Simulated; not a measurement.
# BaTiO3 (Pm-3m): all-electron equation of state from a Python script

Where is the equilibrium volume of BaTiO3 (Pm-3m) with all electrons, and how stiff is it? The task is an all-electron equation of state, for BaTiO3 (Pm-3m).

Computed with an electronic-structure code, driven from Python. Level of theory: DFT PBE, all-electron LAPW.

**Experimental background.**

Bulk $\mathrm{BaTiO_3}$ is a cubic perovskite ($Pm\bar{3}m$) above its Curie point and tetragonal just below it. In single crystals made by solid-state growth, the permittivity at 500 kHz peaks near $136\,^{\circ}\mathrm{C}$ on cooling, while the longitudinal acoustic mode seen by Brillouin scattering jumps near $132\,^{\circ}\mathrm{C}$ [3]. The dielectric constant of a sintered ceramic also places the transition at $132\,^{\circ}\mathrm{C}$ [4]. Calorimetry on a commercial reagent gives 398 K [2], but its 25 K steps fix the transition less closely. Above the transition, the Brillouin shifts for phonons along $\langle 100\rangle$, in backscattering at 532 nm, are about 53 GHz (longitudinal) and 41 GHz (transverse) [3]. A static calculation on the ideal cubic cell finds unstable polar modes, which anharmonic motion stabilises in the hot crystal.

At room temperature the bulk is tetragonal, but fine powders can look cubic. Diffuse reflectance of nanocrystalline powders described as cubic, read from the first derivative of the spectrum, gives optical gaps of 3.20 eV for a sol-gel product calcined at $700\,^{\circ}\mathrm{C}$, with minor $\mathrm{Ba_2TiO_4}$, and 3.28 eV for a commercial nanocrystalline reference [1]. Kubelka-Munk analysis of the same samples gives gaps 0.1 to 0.2 eV lower [1], so the choice of reading matters about as much as the difference between the powders. Local off-centring of titanium, which can persist in powders that look cubic on average, tends to widen the gap relative to the ideal cubic cell.

Sources

[1] "Influence of Rapid Heat Treatment on the Photocatalytic Activity and Stability of Barium Titanates Against a Broad Range of Pollutants" (2024, doi:10.3390/molecules29225350)
[2] "Heat Capacity and Thermodynamic Functions of Titanium-Manganites of Lanthanum, Lithium and Sodium of LaLi2TiMnO6 and LaNa2TiMnO6" (2023, doi:10.3390/molecules28135194)
[3] "Precursor Phenomena of Barium Titanate Single Crystals Grown Using a Solid-State Single Crystal Growth Method Studied with Inelastic Brillouin Light Scattering and Birefringence Measurements" (2018, doi:10.3390/molecules23123171)
[4] "BaTiO3 Functional Perovskite as Photocathode in Microbial Fuel Cells for Energy Production and Wastewater Treatment" (2023, doi:10.3390/molecules28041894)

The runs below aren't set against these values.

## 1. The structure

Symmetry: Pm-3m, No. 221, cubic system. The conventional cell has a = 4.006 Å, b = 4.006 Å, c = 4.006 Å, α = 90.00°, β = 90.00°, γ = 90.00°. Around Ba (site symmetry m-3m) lie 12 O at 2.83 Å. Ti (site symmetry m-3m) has 6 O at 2.00 Å in its first shell of neighbours. O (site symmetry 4/mmm) is surrounded by 2 Ti at 2.00 Å and 4 Ba at 2.83 Å.

No structure file is read: the coordinates are typed or built in the script.

## 2. Script

Input file batio3_eos_lapw.py:

```python
"""All-electron equation of state of BaTiO3."""

import warnings

import dft
from ase.eos import EquationOfState
from ase.units import GPa
import numpy as np

XC = "pbe"
KMESH = (6, 6, 6)

VECTORS = np.array([
    [4.006, 0.0, 0.0],
    [0.0, 4.006, 0.0],
    [0.0, 0.0, 4.006],
])
SITES = [
    ("Ba", (0.5, 0.5, 0.5)),
    ("Ti", (0.0, 0.0, 0.0)),
    ("O", (0.5, 0.0, 0.0)),
    ("O", (0.0, 0.5, 0.0)),
    ("O", (0.0, 0.0, 0.5)),
]


def build(cell):
    crystal = dft.Crystal(lattice=dft.Lattice.of(cell))
    for symbol, position in SITES:
        crystal = crystal.atom(symbol, position)
    return crystal

warnings.simplefilter("ignore", dft.DeckWarning)

volumes, energies = [], []
for scale in np.linspace(0.92, 1.08, 5):
    cell = VECTORS * scale ** (1 / 3)
    model = build(cell).calculation()
    model = model.functional(XC)
    model = model.occupations(dft.OccupationsMethod.FIXED)
    model = model.kpoints(*KMESH).pseudopotentials("all_electron", lapw=True, basis_error=0.001)
    data = model.run(threads=1, backend="cpu").report
    volumes.append(abs(np.linalg.det(cell)) / len(SITES))
    energies.append(data["free_energy_ev"] / len(SITES))
    print(f"{scale:.3f} {volumes[-1]:9.4f} A^3/atom {energies[-1]:16.5f} eV/atom  (estimated basis error {1000 * data['lapw_basis_errors']['total_ev_per_atom']:.2f} meV/atom)")
v0, e0, bulk = EquationOfState(volumes, energies, eos="birchmurnaghan").fit()
print(f"V0 = {v0:.4f} A^3/atom, B0 = {bulk / GPa:.1f} GPa")
```

## 3. Launch

Launch:

```
$ python batio3_eos_lapw.py
```

What it wrote:

```text
RunWarning: iter 2: σ=0 fill of 36 bands saw a band overlap (occupied 14.4758 eV > unoccupied 14.2818 eV) — on an unconverged iterate often a transient of an unconverged empty band; one that stands at the close is told there (band_overlap_at_count); if the run fails to converge, the spectrum is likely genuinely metallic at σ=0 — use a smearing of finite width or the tetrahedron method (which not [...]
0.920   11.8291 A^3/atom     -50151.69898 eV/atom  (estimated basis error 0.50 meV/atom)
0.960   12.3434 A^3/atom     -50151.74337 eV/atom  (estimated basis error 0.51 meV/atom)
1.000   12.8577 A^3/atom     -50151.76048 eV/atom  (estimated basis error 0.50 meV/atom)
1.040   13.3720 A^3/atom     -50151.75565 eV/atom  (estimated basis error 0.50 meV/atom)
1.080   13.8863 A^3/atom     -50151.73320 eV/atom  (estimated basis error 0.50 meV/atom)
V0 = 12.9870 A^3/atom, B0 = 162.6 GPa
```

(Warnings from the package without file and line, shortened, repeats left out.)

It took 2.6 min on 1 thread of Arm Neoverse V1, shared host; peak memory 0.54 GiB.

## 4. The engine's runs

From the records of these 5 runs:

```tsv
run	volume (Å³/atom)	energy from run 3 (meV/atom)	gap on the mesh (eV)	SCF cycles	CPU time (s)
1	11.829	61.50	1.97	11	32
2	12.343	17.10	1.88	11	31
3	12.858	0.00	1.80	10	28
4	13.372	4.83	1.71	12	30
5	13.886	27.28	1.63	12	30
```

## 5. Outcome

| quantity | value |
| --- | --- |
| runs compared | 5 |
| range of energy | 61.50 meV/atom |
| lowest point, volume (Å³/atom) | 12.858 |
| equilibrium volume (fit) | 12.99 Å³/atom |
| bulk modulus (fit) | 163 GPa |

In words: A third-order Birch-Murnaghan fit through the 5 points has its minimum at 12.99 Å³ an atom, 1.0 % above the typed cell, with a bulk modulus of 163 GPa and dB/dP = 4.5. From that minimum the energy rises by 62.2 meV an atom on the compressed side and 27.9 meV on the expanded side. All-electron totals depend on functional, relativistic treatment and basis; only differences at equal settings carry meaning. The run is spin-unpolarised. The script silences the warnings on its input, which a real study should read.
